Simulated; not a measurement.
# BiRh: from the listed structure to its properties, part 3 of 3

The task, for BiRh: find the equilibrium cell and compute bands, density of states and charges.

DFT LDA, scalar-relativistic, plane waves, PAW. The steps go on from the part before.

**4. Bands, states and charges**

The input, input.yaml:

```yaml
crystal:
  lattice:
    - [4.079013374, 0.0, 0.0]
    - [-2.039506687, 3.5325292042, 0.0]
    - [0.0, 0.0, 5.5941628956]
  atoms:
    - { symbol: Bi, position: [0.3333333333, 0.6666666667, 0.25] }
    - { symbol: Bi, position: [0.6666666667, 0.3333333333, 0.75] }
    - { symbol: Rh, position: [0.0, 0.0, 0.0] }
    - { symbol: Rh, position: [0.0, 0.0, 0.5] }
basis:
  ecutwfc: 420
kpoints:
  mp_grid: { grid: [12, 12, 8] }
  band_path:
    path:
      - [[0.0, 0.0, 0.0], [0.5, 0.0, 0.0], [0.33333333, 0.33333333, 0.0], [0.0, 0.0, 0.0], [0.0, 0.0, 0.5], [0.5, 0.0, 0.5], [0.33333333, 0.33333333, 0.5], [0.0, 0.0, 0.5]]
      - [[0.5, 0.0, 0.5], [0.5, 0.0, 0.0]]
      - [[0.33333333, 0.33333333, 0.5], [0.33333333, 0.33333333, 0.0]]
    npoints: 14
hamiltonian:
  xc: lda
scf:
  occupations: { method: gaussian, width: 0.1 }
  n_extra_bands: 10
output:
  forces: true
  stress: true
  eigenvalues: true
  populations: true
  dos: { projected: true, de: 0.02, nscf_kmesh: { grid: [18, 18, 12] } }
  bader: true
```

The run is started by

```console
> dft run input.yaml --threads 2 --pin off --max-ram 5120MiB --backend cpu --events-out ev --progress --plain --runs-dir out
```

Output:

```text
Warning: RAYON_NUM_THREADS=2 ignored (pool sized by the plan → 2); use --threads N
scf.n_extra_bands = 10 over 32 filled bands (N_el = 64.0): the run solves 42 bands
Engine: dft, x86_64-unknown-linux-gnu
Pseudopotentials: kind: paw
Pseudopotential: Bi, paw, valence charge 15, recommended cutoff 420 eV (normal), Bi.paw
Pseudopotential: Rh, paw, valence charge 17, recommended cutoff 420 eV (normal), Rh.paw
Functional definition: SPW92
  exchange = slater_x
  correlation = pw_c
Crystal: 4 atoms, lattice volume = 80.608 Å³
Basis set: ecut = 420 eV, 1579 PW (Γ)
Bands: 42, of which v1, the nominal top of the filled ones, is band 32 counted from 1 (31 counted from 0)
Symmetry: 24 space group operations
Space group: P63/mmc (ITA 194), of the structure as read, at distance tolerance 4.3e-5 Å
k-points: 95 of 1152
Non-local potential: Bi, projectors of the file, l = 0: 2, l = 1: 2, l = 2: 2, l = 3: 2
Non-local potential: Rh, projectors of the file, l = 0: 3, l = 1: 2, l = 2: 2, l = 3: 1
PAW form: soft (Blöchl's): semilocal exchange-correlation on the pseudo side does not see the compensation charge
PAW frozen core: Bi, regenerated for the run's functional, and the local potential with it (the file was generated under x = pbe(κ = 0.804, μ = 0.2195149727645171), c = pbe(β = 0.06672455060314922))
PAW frozen core: Rh, regenerated for the run's functional, and the local potential with it (the file was generated under x = pbe(κ = 0.804, μ = 0.2195149727645171), c = pbe(β = 0.06672455060314922))
PAW one-centre angular grid: Bi, 590 points (default); XC on 64 Gauss nodes
PAW one-centre angular grid: Rh, 590 points (default); XC on 64 Gauss nodes
Initial density: superposition of atomic densities (neutral atoms: chi_scale 0, normalization atom), corrected by the library's trained network
Initial wavefunctions: pseudopotential atomic-orbital guess
Functional: x = slater, c = lda
SCF iter   1: F=—  HF=-36729.716629 eV  |F-HF|=—  |Δ(HF+E_count)|=         —  Δρ=8.19e-3  dr2=4.97e-2  ethr=1.77e-3  ⟨swp⟩=6.1  Hψ=16106  notcnv=0  defer=129
preconditioner: auto → Kerker (q_TF=auto, 2.625 Å⁻¹)  [metal: Δε(μ)=0.014 eV  Ē_g=17.449 eV  σ=0.100 eV  W_gap=0.08  n_scr=22 (ndim 8)  ℏωp=28.7 eV  f_vac=0.006  D(μ)=2.22/eV (n_scr^D=20)]
SCF iter   2: F=—  HF=-36729.710084 eV  |F-HF|=—  |Δ(HF+E_count)|=   6.54e-3  Δρ=4.13e-3  dr2=1.30e-2  ethr=7.77e-5  ⟨swp⟩=1.1  Hψ=4757  notcnv=0  defer=158
SCF iter   3: F=—  HF=-36729.707611 eV  |F-HF|=—  |Δ(HF+E_count)|=   2.47e-3  Δρ=5.43e-4  dr2=2.94e-4  ethr=2.03e-5  ⟨swp⟩=2.1  Hψ=4351  notcnv=0  defer=158
SCF iter   4: F=—  HF=-36729.707561 eV  |F-HF|=—  |Δ(HF+E_count)|=   4.96e-5  Δρ=1.34e-4  dr2=2.58e-5  ethr=4.60e-7  ⟨swp⟩=2.3  Hψ=5533  notcnv=0  defer=158
SCF iter   5: F=—  HF=-36729.707555 eV  |F-HF|=—  |Δ(HF+E_count)|=   5.83e-6  Δρ=3.26e-5  dr2=7.92e-7  ethr=4.04e-8  ⟨swp⟩=2.4  Hψ=5644  notcnv=0  defer=158
SCF iter   6: F=-36729.707555 eV  HF=-36729.707555 eV  |F-HF|=1.07e-8  |Δ(HF+E_count)|=   2.28e-7  Δρ=7.51e-6  dr2=2.85e-8  ethr=1.56e-10  ⟨swp⟩=10.7  Hψ=21333  notcnv=0
SCF 1 converged in 6 iterations: F = -36729.707555 eV  dr2 = 2.85e-8
NSCF: frozen V_eff on 129 k-points
NSCF: frozen V_eff on 259 k-points
SCF converged after 6 iterations
Free energy (F): -36729.707555 eV
Harris-Foulkes:  -36729.707555 eV  (|F-HF|=1.07e-8)
Internal energy: -36729.696561 eV  (E = F + TS)
E sigma→0 (E₀):  -36729.702058 eV
Entropy (-TS):   -0.010994 eV (-2.749 meV/atom)
Fermi energy:    16.496394 eV
--- Per-component energies (eV) ---
  E_band       = -374.852329
  E_kinetic    = 1767.059647
  E_local      = -6701.920594  (includes V_loc(G=0)·N_el)
  E_nonlocal   = 1857.601783
  E_hartree    = 2344.271564
  E_xc         = -743.226968
  E_vxc        = -847.434304  (∫ρ·V_xc dr)
  E_paw        = -27642.206315  (= ΣΔE_a)
  E_vpaw       = -1138.694808  (= ΣTr[D̂ρ^β])
  E_aug_tail   = 0.000483  (compensation charges beyond the density's cutoff)
  E_ewald      = -7612.511356
  E_core_change = 1.235195  (= ΣΔE_core)
  E_smearing   = -0.010994  (= −TS)
  E_closure    = -0.000000  (closes the sum)
  Σ components = -36729.707555   (vs F -36729.707555, Δ=0.00e0)
--- Forces (eV/Å), atoms counted from 1 ---
  atom   1  Bi     0.00000000     0.00000000     0.00000000
  atom   2  Bi    -0.00000000    -0.00000000     0.00000000
  atom   3  Rh     0.00000000     0.00000000    -0.00000000
  atom   4  Rh     0.00000000     0.00000000     0.00000000
  max |Σ_I F_I| component: 1.85e-17 eV/Å
--- Stress (GPa, compression-positive) ---
       -0.018973       0.000000       0.000000
        0.000000      -0.018973       0.000000
        0.000000       0.000000       0.009142
  P = ⅓ Tr σ = -0.0096 GPa (-0.096 kbar)
--- Band table (eV; the first three rows and the last of 95) ---
  k-point 0: bands = ["-61.4243", "-61.4003", "-29.6319", "-29.4232", "-29.4232", "-29.3946", "-29.3946", "-29.3537", "-6.3426", "-6.3426", "-6.2753", "-6.2720", "-6.2720", "-6.2614", "-6.2497", "-6.2497", "-6.2253", "-6.2253", "3.1218", "6.1364", "10.5552", "11.9348", "11.9348", "12.5517", "13.6840", "13.6840", "14.4272", "14.4272", "15.4947", "15.4947", "17.8023", "17.8023", "17.9536", "19.8619", "19.8668", "21.1092", "21.1092", "21.7223", "23.3293", "23.3293", "25.2686", "25.7724"]
  k-point 1: bands = ["-61.4234", "-61.4012", "-29.6214", "-29.4222", "-29.4222", "-29.3957", "-29.3957", "-29.3645", "-6.3390", "-6.3390", "-6.2746", "-6.2728", "-6.2728", "-6.2618", "-6.2497", "-6.2497", "-6.2281", "-6.2281", "3.1941", "5.9139", "10.8620", "12.0023", "12.0023", "12.6378", "13.7317", "13.7317", "14.2891", "14.2891", "15.3391", "15.3391", "17.6252", "18.0594", "18.0594", "19.1391", "20.1492", "21.0422", "21.0422", "22.3551", "23.3830", "23.3830", "25.1665", "25.5665"]
  k-point 2: bands = ["-61.4208", "-61.4038", "-29.5917", "-29.4191", "-29.4191", "-29.3988", "-29.3988", "-29.3951", "-6.3289", "-6.3289", "-6.2761", "-6.2761", "-6.2727", "-6.2629", "-6.2497", "-6.2497", "-6.2353", "-6.2353", "3.4088", "5.3942", "11.6114", "12.2013", "12.2013", "12.8685", "13.8712", "13.8712", "13.9175", "13.9175", "15.0253", "15.0253", "16.9632", "17.9419", "18.6436", "18.6436", "20.7479", "20.8340", "20.8340", "23.2245", "23.5387", "23.5387", "24.6514", "24.9360"]
  k-point 94: bands = ["-61.4121", "-61.4121", "-29.4933", "-29.4933", "-29.4131", "-29.4131", "-29.4113", "-29.4113", "-6.3129", "-6.3129", "-6.2899", "-6.2899", "-6.2447", "-6.2447", "-6.2383", "-6.2383", "-6.2207", "-6.2207", "5.3073", "5.3073", "11.4206", "11.4206", "12.4171", "12.4171", "13.1813", "13.1813", "14.3917", "14.3917", "14.4380", "14.4380", "15.4948", "15.4948", "15.8892", "15.8892", "21.5207", "21.5207", "23.3629", "23.3629", "24.7097", "24.7097", "26.3920", "26.3920"]
--- Löwdin populations: 4 sites ---
  site symbol       q [e]
     0     Bi     14.8325
     1     Bi     14.8325
     2     Rh     17.0368
     3     Rh     17.0368
  spilling = 0.004087 (of n_electrons = 64.000000)
--- Bader charges: 4 sites ---
  site symbol  charge [e]  shift [e]
     0     Bi      0.5081     0.0001
     1     Bi      0.5080     0.0001
     2     Rh     -0.5080     0.0001
     3     Rh     -0.5080     0.0001
  estimated error of the sums over rays = 5.6e-4 e
```

It took 76 s on 2 threads of Intel Xeon at 2.50GHz (Skylake/Cascade Lake), shared host; peak memory 0.75 GiB.

Site by site:

```tsv
atom	Löwdin electrons	Bader charge (e)	Bader volume (Å³)
Bi1	14.83	+0.51	21.9
Bi2	14.83	+0.51	21.9
Rh3	17.04	-0.51	18.4
Rh4	17.04	-0.51	18.4
```

The Löwdin counts miss 0.26 of the 64 electrons, which the atomic orbitals do not span, so they are no charges.

From bands.tsv, the levels nearest the Fermi level at the path's corners, in eV from the Fermi level:

```tsv
point	band 29	band 30	band 31	band 32	band 33	band 34	band 35	band 36
Γ	-1.00	-1.00	1.31	1.31	1.46	3.37	3.37	4.61
M	-1.93	-1.70	-1.18	-1.03	-0.94	0.06	2.97	5.29
K	-1.35	-1.06	-1.06	-1.00	0.54	0.54	1.30	1.30
Γ	-1.00	-1.00	1.31	1.31	1.46	3.37	3.37	4.61
A	-2.12	-2.12	-0.28	-0.28	3.46	3.46	3.46	3.46
L	-1.80	-1.80	-1.56	-1.56	1.52	1.52	2.63	2.63
H	-2.06	-2.06	-1.00	-1.00	-0.61	-0.61	5.02	5.02
A	-2.12	-2.12	-0.28	-0.28	3.46	3.46	3.46	3.46
L	-1.80	-1.80	-1.56	-1.56	1.52	1.52	2.63	2.63
M	-1.93	-1.70	-1.18	-1.03	-0.94	0.06	2.97	5.29
H	-2.06	-2.06	-1.00	-1.00	-0.61	-0.61	5.02	5.02
K	-1.35	-1.06	-1.06	-1.00	0.54	0.54	1.30	1.30
```

States per cell in windows of 1 eV, from dos.tsv and pdos.tsv (zero at the Fermi level):

```
from  to  total  Bi 6p  Rh 5s  Rh 4d
  -6  -5   2.22   1.32   0.23   0.59
  -5  -4   3.05   1.22   0.11   1.65
  -4  -3   4.97   1.34   0.09   3.44
  -3  -2   4.90   1.05   0.06   3.64
  -2  -1   6.39   0.38   0.12   5.75
  -1   0   2.44   0.60   0.06   1.63
   0   1   2.16   0.82   0.06   1.06
   1   2   1.69   0.86   0.04   0.60
   2   3   1.70   0.99   0.09   0.42
   3   4   1.66   1.02   0.12   0.34
   4   5   1.04   0.60   0.12   0.17
   5   6   1.84   0.34   0.57   0.08
```

Below -6 eV lie 40 or so more states.

**5. Outcome**

This closing draws on all 3 parts. Changes of volume or cell count from the first structure of part 1.

| quantity | value |
| --- | --- |
| relaxed cell | a = 4.079 Å, b = 4.079 Å, c = 5.594 Å, α = 90.00°, β = 90.00°, γ = 120.00° |
| space group (0.01 Å) | P6_3/mmc (No. 194) |
| volume | 20.15 Å³/atom |
| formation energy (elements from runs with the same settings, not shown) | -0.17 eV/atom |
| gap | none (metal) |
| states at the Fermi level | 2.51 per eV per cell |
| Bader charges | Bi +0.51, Rh -0.51 e |

The relaxed volume is 1.9 % smaller than at the start. LDA usually gives cells that are too small. Against the measured lattice constant a of BiRh, 4.087 Å (300 K; powder; “The Binary Bi-Rh Phase Diagram: Stable and Metastable Phases”, 2017, pmc:6956871), the calculated 4.079 Å is off by -0.2 %. Measured lattice constant c of BiRh: 5.669 Å (300 K; powder; “The Binary Bi-Rh Phase Diagram: Stable and Metastable Phases”, 2017, pmc:6956871). This calculation gives 5.594 Å (-1.3 %). That is the cell relaxed with LDA, without thermal expansion or zero-point motion. There is no gap at this level. Of the projected weight within 0.25 eV of the Fermi level, the largest part is Rh 4d (55 %) and Bi 6p (35 %). Bader charges reach 0.5 e, so charge transfer in this metal is moderate. Spin-orbit coupling is left out, which matters for the bands of Bi.
